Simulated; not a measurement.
# CaGdS2 (P4/mmm): notebook

The runs below take CaGdS2 through electron localisation function, with PBEsol+U.

Everything below comes from runs of the program. Logs are shortened: lines on timing, memory, paths and dates and some standing lists are left out, and cuts for length are marked.

## 1. The undisturbed crystal

The structure is tetragonal, space group P4/mmm (No. 123). Conventional cell: a = 3.977 Å, b = 3.977 Å, c = 5.647 Å, α = 90.00°, β = 90.00°, γ = 90.00°. Gd (site symmetry 4/mmm) has 6 S at 2.81 to 2.82 Å as nearest neighbours. Ca (site symmetry 4/mmm) has 6 S at 2.81 to 2.82 Å as nearest neighbours. S (site symmetry 4/mmm) is surrounded by 4 Ca at 2.81 Å and 2 Gd at 2.82 Å. S (site symmetry 4/mmm) is surrounded by 4 Gd at 2.81 Å and 2 Ca at 2.82 Å.

The cell comes from a database or a generator and needn't be the stable form of this composition.

## 2. Electron localisation function, PBEsol+U, collinear spin, program default start (atoms moved at random, drawn with an rms of 0.15 Å)

run.py

```python
import json

import ase.io
import numpy as np

import dft as az

atoms = ase.io.read("POSCAR", format="vasp")

calculation = (
    az.Crystal.from_ase(atoms)
    .calculation()
    .kpoints(5, 5, 4)
    .functional("pbesol")
    .pseudopotentials(kind="paw")
    .hubbard(projectors="all-electron-ortho-atomic", double_counting="fll")
    .hubbard("Gd", "f", u_eff=8.0)
    .spin("collinear")
    .occupations(method="fermi_dirac", width=0.01)
    .density()
    .potential()
    .output_files(volumetric_format="npy")
    .electron_localization_function()
    .forces()
    .stress()
    .band_table(publish=True)
)
outcome = calculation.run(threads=2, events_out="events.jsonl")

report = outcome.report
for line in open("events.jsonl"):
    event = json.loads(line)
    if event["event"] == "scf_iter":
        d = event["data"]
        print(f"SCF {d['iter']:3d}  HF = {d['harris_foulkes_ev']:.6f} eV  dr2 = {d['dr2_ev']:.2e} eV")
    elif event["event"] in ("relax_step", "md_step"):
        d = event["data"]
        print(f"{event['event']} {d['step']:3d}  E = {d['lagrangian_ev']:.6f} eV")
np.set_printoptions(precision=5, suppress=True, linewidth=110)
print("converged:", report["converged"], "after", report["n_iterations"], "iterations")
print(f"free energy {report['free_energy_ev']:.6f} eV, Fermi level {report['fermi_energy_ev']:.4f} eV")
for key in ("band_edges_ev", "magnetization_mub", "site_moments_mub", "site_moments_nc_mub", "forces_ev_ang",
                "stress_gpa", "kpoints_frac", "eigenvalues_ev"):
    if report.get(key) is not None:
        print(key, np.array(report[key]), sep="\n")
```

POSCAR

```
CaGdS2
1.0
    3.9774570000      0.0000000000      0.0000000000
    0.0000000000      3.9774570000      0.0000000000
    0.0000000000      0.0000000000      5.6472390000
Gd Ca S
1 1 2
Direct
    0.5188800000      0.5218670000      0.5168040000
    0.0091090000     -0.0094630000      0.0017230000
    0.4552830000      0.4985360000     -0.0077700000
    0.0243530000      0.0105840000      0.5028490000
```

Potentials or basis: built-in PAW.

Run with:

```
> python run.py
```

The log of the run:

```text
DeckWarning: basis.ecutwfc = 420 eV, auto-derived from the records' recommended cutoffs: set by Gd (normal level)
PlacementWarning: RAYON_NUM_THREADS=2 ignored (pool sized by the plan → 2); use plan(threads=…)
SCF   1  HF = -12799.929657 eV  dr2 = 1.38e+00 eV
SCF   2  HF = -12799.734885 eV  dr2 = 5.63e-01 eV
SCF   3  HF = -12799.736466 eV  dr2 = 4.63e-02 eV
SCF   4  HF = -12799.674231 eV  dr2 = 2.31e-03 eV
SCF   5  HF = -12799.676276 eV  dr2 = 1.43e-03 eV
SCF   6  HF = -12799.676594 eV  dr2 = 4.96e-05 eV
SCF   7  HF = -12799.676600 eV  dr2 = 2.88e-06 eV
SCF   8  HF = -12799.676600 eV  dr2 = 8.76e-08 eV
SCF   9  HF = -12799.676600 eV  dr2 = 3.64e-08 eV
converged: True after 9 iterations
free energy -12799.676600 eV, Fermi level 11.0652 eV
magnetization_mub
7.120003117777781
site_moments_mub
[ 7.00752  0.00164 -0.01807 -0.03884]
forces_ev_ang
[[-0.18057 -0.36812 -0.71901]
 [-0.77374  0.23625  0.01735]
 [ 1.18598 -0.03548  0.64463]
 [-0.23166  0.16735  0.057  ]]
stress_gpa
[[-2.28765 -0.32311 -0.01454]
 [-0.32311 -1.58564  0.02462]
 [-0.01454  0.02462 -1.80545]]
kpoints_frac
[[ 0.    0.    0.  ]
 [ 0.    0.    0.25]
 [ 0.    0.   -0.5 ]
 [ 0.    0.2   0.  ]
 [ 0.    0.2   0.25]
 [ 0.    0.2  -0.5 ]
 [ 0.    0.2  -0.25]
 [ 0.    0.4   0.  ]
 [ 0.    0.4   0.25]
 [ 0.    0.4  -0.5 ]
 [ 0.    0.4  -0.25]
 [ 0.2   0.    0.  ]
 [ 0.2   0.    0.25]
 [ 0.2   0.   -0.5 ]
 [ 0.2   0.   -0.25]
 [ 0.2   0.2   0.  ]
 [ 0.2   0.2   0.25]
 [ 0.2   0.2  -0.5 ]
 [ 0.2   0.2  -0.25]
 [ 0.2   0.4   0.  ]
 [ 0.2   0.4   0.25]
 [ 0.2   0.4  -0.5 ]
 [ 0.2   0.4  -0.25]
 [ 0.2  -0.4   0.  ]
 [ 0.2  -0.4   0.25]
 [ 0.2  -0.4  -0.5 ]
 [ 0.2  -0.4  -0.25]
 [ 0.2  -0.2   0.  ]
 [ 0.2  -0.2   0.25]
 [ 0.2  -0.2  -0.5 ]
 [ 0.2  -0.2  -0.25]
 [ 0.4   0.    0.  ]
 [ 0.4   0.    0.25]
 [ 0.4   0.   -0.5 ]
 [ 0.4   0.   -0.25]
 [ 0.4   0.2   0.  ]
 [ 0.4   0.2   0.25]
 [ 0.4   0.2  -0.5 ]
 [ 0.4   0.2  -0.25]
 [ 0.4   0.4   0.  ]
 [ 0.4   0.4   0.25]
 [ 0.4   0.4  -0.5 ]
 [ 0.4   0.4  -0.25]
 [ 0.4  -0.4   0.  ]
 [ 0.4  -0.4   0.25]
 [ 0.4  -0.4  -0.5 ]
 [ 0.4  -0.4  -0.25]
 [ 0.4  -0.2   0.  ]
 [ 0.4  -0.2   0.25]
 [ 0.4  -0.2  -0.5 ]
 [ 0.4  -0.2  -0.25]]
eigenvalues_ev
[[-35.19387 -30.12699 -12.65455 ...  11.51903  11.58701  12.00535]
 [-35.19383 -30.12697 -12.66135 ...  11.68166  12.00486  12.1532 ]
 [-35.19379 -30.12695 -12.66813 ...  11.43952  12.0966   12.67428]
 ...
 [-32.09409 -30.11957 -11.36506 ...  14.3633   14.48851  14.62464]
 [-32.09402 -30.11953 -11.37021 ...  14.38468  14.46038  14.55056]
 [-32.09409 -30.11957 -11.36479 ...  14.36407  14.48438  14.60672]]
```

Wall time 33 s (2 threads of Arm Neoverse V1, shared host); peak memory 0.67 GiB.

Results:

| Item | Value |
| --- | --- |
| Free energy | -12799.6766 eV |
| Pressure | -1.9 GPa |
| Largest force | 1.350 eV/Å |
| Band gap on the k mesh | none (metal or under the smearing width) |
| Net moment | 7.12 μB per cell |
| Absolute moment | 7.25 μB per cell |
| Site moments | Gd +7.01; Ca +0.00; S -0.02, -0.04 μB |

Forces in eV/Å, atoms in the order of the input:
```
Gd  -0.181 -0.368 -0.719
Ca  -0.774  0.236  0.017
S    1.186 -0.035  0.645
S   -0.232  0.167  0.057
```

Stress tensor (GPa, compression positive):
```
-2.29 -0.32 -0.01
-0.32 -1.59  0.02
-0.01  0.02 -1.81
```

Eigenvalues of the final occupation matrices:
```
  site  spin  trace                         eigenvalues
site 1     1   7.00  1.00 1.00 1.00 1.00 1.00 1.00 1.00
site 1     2   0.02  0.00 0.00 0.00 0.00 0.00 0.01 0.01
```

Caveat: the magnetic or orbital state may not be the lowest; spin-orbit coupling is left out, which moves the levels of the heavy elements; a cell with one magnetic atom can't hold antiferromagnetic order, which such compounds often take. The state reached can hang on the start; a lower one may exist.

## 3. Electron localisation function, PBEsol+U, collinear spin, program default start (atoms moved at random, drawn with an rms of 0.15 Å)

input.yaml

```yaml
crystal:
  lattice:
    - [3.977457, 0.0, 0.0]
    - [0.0, 3.977457, 0.0]
    - [0.0, 0.0, 5.647239]
  atoms:
    - { symbol: Gd, position: [0.51888, 0.521867, 0.516804] }
    - { symbol: Ca, position: [0.009109, -0.009463, 0.001723] }
    - { symbol: S, position: [0.455283, 0.498536, -0.00777] }
    - { symbol: S, position: [0.024353, 0.010584, 0.502849] }
hamiltonian:
  xc: pbesol
  pseudopotentials: { kind: paw }
  hubbard:
    sites: [{ species: Gd, l: f, u_eff: 8.0 }]
    projectors: all-electron-ortho-atomic
    double_counting: fll
magnetization:
  spin_polarized: true
kpoints:
  mp_grid: { grid: [5, 5, 4] }
scf:
  occupations: { method: fermi_dirac, width: 0.01 }
output:
  forces: true
  stress: true
  eigenvalues: true
  write_density: true
  write_potential: true
  elf: true
  volumetric_format: npy
```

Potentials or basis: built-in PAW.

Run with:

```
> dft run input.yaml --threads 2 --pin off --max-ram 5120MiB --backend cpu --events-out ev --progress --plain --runs-dir out
```

Run time: 32 s. Hardware: 2 threads of Arm Neoverse V1, shared host; peak memory 0.54 GiB.

Results (log left out):

- Free energy: -12799.6766 eV
- Pressure: -1.9 GPa
- Largest force: 1.350 eV/Å
- Band gap on the k mesh: none (metal or under the smearing width)
- Net moment: 7.12 μB per cell
- Absolute moment: 7.25 μB per cell
- Site moments: Gd +7.01; Ca +0.00; S -0.02, -0.04 μB

Forces in eV/Å, atoms in the order of the input:
```
Gd  -0.181 -0.368 -0.719
Ca  -0.774  0.236  0.017
S    1.186 -0.035  0.645
S   -0.232  0.167  0.057
```

Stress tensor (GPa, compression positive):
```
-2.29 -0.32 -0.01
-0.32 -1.59  0.02
-0.01  0.02 -1.81
```

Levels at points of the mesh, in eV from the Fermi level:
Spin up:
```tsv
k point	band 19	band 20	band 21	band 22	band 23	band 24	band 25	band 26	band 27
(0.00, 0.00, 0.00)	-3.63	-3.60	-3.02	-2.88	-2.87	-1.65	0.45	0.52	0.94
(0.00, 0.00, -0.50)	-4.89	-3.49	-3.46	-3.40	-3.39	-1.52	0.37	1.03	1.61
```
Spin down:
| k point | band 13 | band 14 | band 15 | band 16 | band 17 | band 18 | band 19 | band 20 |
| --- | --- | --- | --- | --- | --- | --- | --- | --- |
| (0.00, 0.00, 0.00) | -3.63 | -3.12 | -2.99 | -2.99 | -1.26 | 0.92 | 0.99 | 1.22 |
| (0.00, 0.00, -0.50) | -3.51 | -3.50 | -3.45 | -3.44 | -1.04 | 0.41 | 1.79 | 2.03 |

Eigenvalues of the final occupation matrices:
```
  site  spin  trace                         eigenvalues
site 1     1   7.00  1.00 1.00 1.00 1.00 1.00 1.00 1.00
site 1     2   0.02  0.00 0.00 0.00 0.00 0.00 0.01 0.01
```

Caveat: the magnetic or orbital state may not be the lowest; spin-orbit coupling is left out, which moves the levels of the heavy elements; a cell with one magnetic atom can't hold antiferromagnetic order, which such compounds often take; the PAW data sets come from PBE, with cores solved anew for the run's functional, which leaves a small shift of forces and pressure.
